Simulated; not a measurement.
**TaRh3 under changes of volume**

One of the cells (14.378 Å³/atom); the others are scaled copies at fixed shape and fractional positions:

```
Ta Rh
1.0
     3.86000    0.00000    0.00000
     0.00000    3.86000    0.00000
     0.00000    0.00000    3.86000
Ta Rh
1 3
Direct
  0.00000 0.00000 0.00000
  0.50000 0.50000 0.00000
  0.50000 0.00000 0.50000
  0.00000 0.50000 0.50000
```

```yaml
Program: an electronic-structure code
Functional: LDA
Potentials_or_basis: built-in PAW
Cutoff: "420 eV (not typed: the program's choice for these potentials)"
k_mesh: 7 × 7 × 7
Occupations: fermi-dirac, width 0.05 eV
Spin: no spin polarisation
```

```csv
volume (Å³/atom),energy over the lowest point (meV/atom),pressure (GPa)
13.515,11.58,10.2
13.803,0.00,3.0
14.091,0.58,-3.4
14.378,12.01,-9.1
14.666,?,?
14.953,62.60,-18.6
15.241,99.71,-22.6
```

What does the run at 14.666 Å³/atom give?

Energy over the lowest point 33.05 meV/atom; pressure -14.1 GPa.

Worked out: A Birch-Murnaghan fit of order 3 (a polynomial in V^(-2/3)) to the other rows has its minimum at 13.93 Å³/atom with B0 = V·E''(V) = 312 GPa and B' = 4.8. It gives 33.09 meV/atom at 14.666 Å³/atom, against the run's 33.05, and -dE/dV = -14.2 GPa, against -14.1.

Energies are extrapolated to zero smearing.

Caveats: the PAW data sets come from PBE, with cores solved anew for the run's functional, which leaves a small shift of forces and pressure.

Run times: 7 timed runs behind this (LDA single point; inputs of 4 atoms) took 1.2 to 1.7 s of wall time each (median 1.2 s), on 2 threads of Arm Neoverse V2. Launch command: `dft run input.yaml --threads 2 --pin off --max-ram 5632MiB --backend cpu --events-out ev --progress --plain --runs-dir out`. The hosts were shared, so the times are rough. The program was a development build.
